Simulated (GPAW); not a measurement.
# CoOs (P1) in GPAW: band structure with revPBE

Aim: the band structure of CoOs with revPBE.

All numbers are computed with GPAW 26.7.0; they aren't measurements. Logs are shortened: lines on timing, memory, paths and dates and some standing lists are left out, and cuts for length are marked. The log counts tension as positive stress, the text compression.

**1. The cell of the first run**

The typed cell holds 2 atoms: a = 2.671 Å, b = 2.671 Å, c = 4.117 Å, α = 90.00°, β = 90.00°, γ = 120.00°.

The cell comes from a database or a generator and needn't be the stable form of this composition.

**2. Band structure, revPBE, collinear spin, antiferromagnetic start (atom 2 moved 0.15 Å)**

File run.py:

```python
from ase.dft.bandgap import bandgap
from ase.io import read, write
from ase.units import Bohr, GPa
from gpaw import GPAW, PW
from gpaw.elf import elf_from_dft_calculation

atoms = read('POSCAR')
atoms.set_initial_magnetic_moments([2.0, -1.0])

calc = GPAW(mode=PW(600),
            xc='revPBE',
            kpts={'size': (11, 11, 7), 'gamma': True},
            occupations={'name': 'fermi-dirac', 'width': 0.05},
            nbands=24,
            convergence={'density': 1e-05, 'energy': 1e-05},
            maxiter=150,
            txt='gpaw.txt')
atoms.calc = calc
energy = atoms.get_potential_energy()
forces = atoms.get_forces()
stress = atoms.get_stress()
calc.write('gs.gpw')
write('result.traj', atoms)
print(f'Energy: {energy:.6f} eV')
print('Forces (eV/A):')
print(forces.round(4))
print('Stress (GPa):', (stress / GPa).round(3))
print('Moments:', calc.get_magnetic_moments().round(3))
print('Fermi level:', round(calc.get_fermi_level(), 4), 'eV')
print(f'Gap: {bandgap(calc)[0]:.4f} eV, direct: {bandgap(calc, direct=True)[0]:.4f} eV')

# fields on the real-space grid
write('density.cube', atoms, data=calc.get_pseudo_density() * Bohr**3)
write('potential.cube', atoms, data=calc.get_electrostatic_potential())
write('spin.cube', atoms, data=(calc.get_pseudo_density(spin=0) - calc.get_pseudo_density(spin=1)) * Bohr**3)
write('elf.cube', atoms, data=elf_from_dft_calculation(calc).data)

path = atoms.cell.bandpath('GMKGALHA,LM,KH', npoints=100, eps=1e-4)
bs_calc = calc.fixed_density(kpts=path, symmetry='off', nbands=34,
                             convergence={'bands': 'CBM+6.0', 'eigenstates': 1e-6}, txt='bands.txt')
bs = bs_calc.band_structure()
bs.write('bs.json')
print(f'Gap on the path: {bandgap(bs_calc)[0]:.4f} eV')
```

File POSCAR:

```
CoOs
1.0
    2.6712738700      0.0000000000      0.0000000000
   -1.3356369400      2.3133910400      0.0000000000
    0.0000000000      0.0000000000      4.1165570000
Co Os
1 1
Direct
    0.6932458900      0.3351477300      0.5073061600
    0.3067541100      0.6648522700      0.9926938400
```

Potentials or basis: the program's PAW data sets (release 1.2.1) made for this functional, pw.

Run with:

```
> OMP_NUM_THREADS=1 python run.py
```

gpaw.txt:

```text
__  _  _
 | _ |_)|_||  |
 |__||  | ||/\| - 26.7.0

Input parameters:
  mode=PW(ecut=600.0),
  convergence={'density': 1e-05, 'energy': 1e-05},
  kpts=MonkhorstPack(size=(11, 11, 7), gamma=True),
  maxiter=150,
  nbands=24,
  occupations=Occupations(name='fermi-dirac', width=0.05),
  xc=XC(name='revPBE')

Diagonalizing LCAO Hamiltonian
Converting LCAO to pw mode

       Os

           Co

Atoms  # Å, Bohr magnetons
|   | symbol |         x |        y |        z |    initial magnetic moments |
|---|--------|-----------|----------|----------|-----------------------------|
| 0 |     Co |  1.404214 | 0.775328 | 2.088355 | ( 0.0000,  0.0000,  2.0000) |
| 1 |     Os | -0.068577 | 1.538063 | 4.086481 | ( 0.0000,  0.0000, -1.0000) |

Unit cell  # Å
| periodic |         x |        y |        z |  lengths |     angles |
|----------|-----------|----------|----------|----------|------------|
|      yes |  2.671274 | 0.000000 | 0.000000 | 2.671274 |  90.000000 |
|      yes | -1.335637 | 2.313391 | 0.000000 | 2.671274 |  90.000000 |
|      yes |  0.000000 | 0.000000 | 4.116557 | 4.116557 | 120.000000 |

Number of symmetries: 1
Symmetry operations  # r_c * U_cc + t_c -> r_c
|   | kind |            matrix            |
|---|------|------------------------------|
| 0 |  E   |  1, 0, 0,  0, 1, 0,  0, 0, 1 |

BZ-sampling:
  Number of BZ points: 847
  Number of IBZ points: 424

  Monkhorst-Pack size: [11, 11, 7]
  Monkhorst-Pack shift: [0, 0, 0]

K-points  # in reciprocal-cell coordinates
|     |                                coordinates |     weight |
|-----|--------------------------------------------|------------|
|   0 | (  0.00000000,   0.00000000,   0.00000000) | 0.00118064 |
|   1 | (  0.00000000,   0.00000000,   0.14285714) | 0.00236128 |
|   2 | (  0.00000000,   0.00000000,   0.28571429) | 0.00236128 |
|   3 | (  0.00000000,   0.00000000,   0.42857143) | 0.00236128 |
|   4 | (  0.00000000,   0.09090909,  -0.42857143) | 0.00236128 |
|   5 | (  0.00000000,   0.09090909,  -0.28571429) | 0.00236128 |
|   6 | (  0.00000000,   0.09090909,  -0.14285714) | 0.00236128 |
|   7 | (  0.00000000,   0.09090909,   0.00000000) | 0.00236128 |
|   8 | (  0.00000000,   0.09090909,   0.14285714) | 0.00236128 |
|   9 | (  0.00000000,   0.09090909,   0.28571429) | 0.00236128 |
| ... |                                            |            |
| 423 | (  0.45454545,   0.45454545,   0.42857143) | 0.00236128 |

Plane wave coefficients: 881
Cutoff: 600.0 eV

Spin-components: 2 (collinear spins)
Bands:           24
Projectors:      12
Spin-degeneracy: 1
Datatype:        complex128

Parallelization:
  kpt:    1
  domain: 1
  band:   1

Density:
  Valence electrons: 23.0
  Components: 2
  Grid points: [16 16 24]
  Charge: 0.0  # |e|

Potential:
  Grid points: [16 16 24]

species:
  Co:
    name:    Cobalt
    Z:       27.0
    valence: 9
    core:    18
    charge:  0.0  # [|e|]
    compensation charges:
      type: gauss
      rc: 0.32  # [Å]
      lmax: 2
    cutoffs:
      filter: 1.87  # [Å]
      core: 2.55  # [Å]
    projectors
    | kind |    occ | energy [eV] | rcut [Å] |
    |------|--------|-------------|----------|
    |   4s |  2.000 |      -5.402 |    1.005 |
    |   4p |  0.000 |      -1.250 |    1.058 |
    |   3d |  7.000 |      -8.146 |    1.005 |
    |    s |        |      21.810 |    1.005 |
    |    p |        |      25.961 |    1.058 |
    |    d |        |      19.065 |    1.005 |

    Using partial waves for Co as LCAO basis

  Os:
    name:    Osmium
    Z:       76.0
    valence: 14
    core:    62
    charge:  0.0  # [|e|]
    compensation charges:
      type: gauss
      rc: 0.39  # [Å]
      lmax: 2
    cutoffs:
      filter: 2.36  # [Å]
      core: 2.55  # [Å]
    projectors
    | kind |    occ | energy [eV] | rcut [Å] |
    |------|--------|-------------|----------|
    |   6s |  2.000 |      -6.055 |    1.349 |
    |   5p |  6.000 |     -50.823 |    1.397 |
    |   6p |  0.000 |      -1.239 |    1.397 |
    |   5d |  6.000 |      -6.221 |    1.244 |
    |    s |        |      21.157 |    1.349 |
    |    d |        |      20.990 |    1.244 |

    Using partial waves for Os as LCAO basis

Reference energy: -506840.387560  # eV

eigensolver:
  PPCG
  Converge bands: occupied
  niter=2

density mixing:
  MSR1-Mixer
  Pratt-step length: 0.05
  Maximum mixing coefficient: 0.75
  Old densities: 10
  SVD Regularization: 0.005
  Good broyden scale: 1.0
  Trust region scale: 1.0
  Backstep threshold: 4.0
  History deletion threshold: 6.0
  Fourier metric: weight=20.0, sigma=0.015

occupation numbers:
  Fermi-Dirac:
    width: 0.0500  # eV

poisson solver:
  ecut: 4800.0  # eV

xc functional:
  name: revPBE with 2 nearest neighbor stencil

convergence criteria:
- Maximum integral of absolute [dens]ity change: 1e-05 electrons / valence electron
- Maximum [total energy] change in last 3 cyles: 1e-05 eV / valence electron
- Maximum integral of absolute [eigenst]ate change: 4e-08 eV^2 / valence electron
maximum number of iterations: 150

SCF iterations
|iter     | |      energy | eigst |  dens |  magmom |
|---------|-|-------------|-------|-------|---------|
|iter:   1| |  -18.630378 | +0.17 |       |  +1.0003|
|iter:   2| |  -18.212323 | -2.16 | -0.83 |  +0.9838|
|iter:   3| |  -18.113034 | -3.19 | -1.03 |  +0.9804|
|iter:   4| |  -18.068673 | -2.79 | -1.13 |  +0.9815|
|iter:   5| |  -18.113891 | -3.05 | -1.30 |  +0.9901|
|iter:   6| |  -18.167297 | -2.78 | -1.44 |  +1.0007|
|iter:   7| |  -18.197209 | -2.76 | -1.70 |  +1.0094|
|iter:   8| |  -18.201768 | -3.70 | -2.05 |  +0.9861|
|iter:   9| |  -18.203546 | -4.13 | -2.35 |  +0.9450|
|iter:  10| |  -18.203811 | -4.26 | -2.31 |  +0.9139|
|iter:  11| |  -18.203881 | -5.15 | -2.87 |  +0.8838|
|iter:  12| |  -18.203883c| -5.80 | -3.17 |  +0.8679|
|iter:  13| |  -18.203880c| -6.32 | -3.57 |  +0.8653|
|iter:  14| |  -18.203880c| -7.16 | -3.84 |  +0.8652|
|iter:  15| |  -18.203881c| -7.91c| -4.34 |  +0.8653|
|iter:  16| |  -18.203881c| -8.38c| -5.01c|  +0.8653|

Converged in 16 steps
Energy contributions relative to reference atoms: (reference = -506840.387560)

Energy contributions:
  Kinetic:          10.316635
  Coulomb:         -10.028470
  Zero:             -0.214455
  External:          0.000000
  Xc:              -18.267592
  Entropy:          -0.019997
  Spinorbit:         0.000000
  ----------------------------
  Free energy:     -18.213879
  Extrapolated:    -18.203881

dipole moment: (-1.957233, 1.016766, 14.258189)  # |e|*Ang

Total magnetic moment: (0.000000, 0.000000, 0.865344)

Local magnetic moments
|        x |        y |         z |
|----------|----------|-----------|
| 0.000000 | 0.000000 |  0.898099 |  # Co   0
| 0.000000 | 0.000000 | -0.002354 |  # Os   1

Fermi level: 13.180
Eigenvalues  # (at kpt = [0.000, 0.000, 0.000])
| band index |      eig [eV] | occ [0-1] |      eig [eV] | occ [0-1] |
|------------|---------------|-----------|---------------|-----------|
|          0 |       -32.858 |     1.000 |       -32.868 |     1.000 |
|        ... |               |           |               |           |
|          4 |         6.761 |     1.000 |         6.885 |     1.000 |
|          5 |        10.389 |     1.000 |        10.547 |     1.000 |
|          6 |        10.496 |     1.000 |        10.607 |     1.000 |
|          7 |        10.846 |     1.000 |        11.589 |     1.000 |
|          8 |        11.093 |     1.000 |        11.687 |     1.000 |
|          9 |        11.158 |     1.000 |        12.066 |     1.000 |
[... 8 lines left out ...]
|         18 |        33.920 |     0.000 |        33.959 |     0.000 |
|         19 |        34.410 |     0.000 |        34.455 |     0.000 |
|        ... |               |           |               |           |
|         23 |        37.219 |     0.000 |        37.243 |     0.000 |

No gap
No difference between direct/indirect transitions

Forces  # eV/Ang
|        x |        y |        z |
|----------|----------|----------|
| -0.70697 | -0.03182 | -0.68963 |  # Co   0
|  0.70701 |  0.03181 |  0.68978 |  # Os   1

Stress tensor  # eV/Ang^3
|         x |         y |         z |
|-----------|-----------|-----------|
| -0.006924 | -0.016811 | -0.007728 |
| -0.016811 | -0.005465 | -0.001426 |
| -0.007728 | -0.001426 | -0.024029 |

# Writing to gs.gpw (mode='')
```

Run time: 8.9 min. Hardware: 1 thread of Arm Neoverse V1, shared host; peak memory 0.66 GiB.

What came out:

| Item | Value |
| --- | --- |
| Free energy | -18.2139 eV |
| Pressure | 1.9 GPa |
| Largest force | 0.988 eV/Å |
| Band gap along the path | none (metal or under the smearing width) |
| Net moment | 0.87 μB per cell |
| Site moments | Co +0.90; Os -0.00 μB |

Forces on the atoms (eV/Å):
```
Co  -0.707 -0.032 -0.690
Os   0.707  0.032  0.690
```

Stress tensor (GPa, compression positive):
```
1.11 2.69 1.24
2.69 0.88 0.23
1.24 0.23 3.85
```

Levels at the corners of the path, in eV from the Fermi level:
Spin up:
| point | band 10 | band 11 | band 12 | band 13 | band 14 | band 15 |
| --- | --- | --- | --- | --- | --- | --- |
| Γ | -2.02 | -1.76 | -1.53 | 0.30 | 0.84 | 1.35 |
| M | -1.88 | -0.72 | 1.09 | 1.76 | 2.93 | 5.72 |
| K | -1.42 | -0.45 | 0.26 | 0.44 | 4.97 | 5.15 |
| Γ | -2.02 | -1.76 | -1.53 | 0.30 | 0.84 | 1.35 |
| A | -2.50 | -2.35 | -0.84 | -0.64 | 0.87 | 1.09 |
| L | -0.84 | -0.47 | 0.56 | 0.97 | 2.15 | 2.92 |
| H | -1.59 | -1.27 | -0.45 | 1.03 | 4.73 | 7.82 |
| A | -2.50 | -2.35 | -0.84 | -0.64 | 0.87 | 1.09 |
| L | -0.84 | -0.47 | 0.56 | 0.97 | 2.15 | 2.92 |
| M | -1.88 | -0.72 | 1.09 | 1.76 | 2.93 | 5.72 |
| K | -1.42 | -0.45 | 0.26 | 0.44 | 4.97 | 5.15 |
| H | -1.59 | -1.27 | -0.45 | 1.03 | 4.73 | 7.82 |
Spin down:
```csv
point,band 7,band 8,band 9,band 10,band 11,band 12,band 13,band 14,band 15
Γ,-2.57,-1.59,-1.49,-1.11,-0.94,-0.82,0.28,0.91,1.54
M,-2.66,-2.41,-1.97,-1.13,0.41,1.45,2.47,2.98,5.77
K,-3.84,-3.53,-1.76,-0.73,0.50,0.96,0.97,5.17,5.28
Γ,-2.57,-1.59,-1.49,-1.11,-0.94,-0.82,0.28,0.91,1.54
A,-2.94,-2.81,-1.83,-1.69,-1.53,-0.24,0.04,1.01,1.28
L,-2.58,-1.06,-0.64,-0.17,0.47,0.63,1.41,2.41,2.97
H,-3.66,-3.33,-1.86,-1.04,-0.53,0.54,1.33,5.07,7.95
A,-2.94,-2.81,-1.83,-1.69,-1.53,-0.24,0.04,1.01,1.28
L,-2.58,-1.06,-0.64,-0.17,0.47,0.63,1.41,2.41,2.97
M,-2.66,-2.41,-1.97,-1.13,0.41,1.45,2.47,2.98,5.77
K,-3.84,-3.53,-1.76,-0.73,0.50,0.96,0.97,5.17,5.28
H,-3.66,-3.33,-1.86,-1.04,-0.53,0.54,1.33,5.07,7.95
```

Caveat: spin-orbit coupling is left out, which moves the levels of the heavy elements.
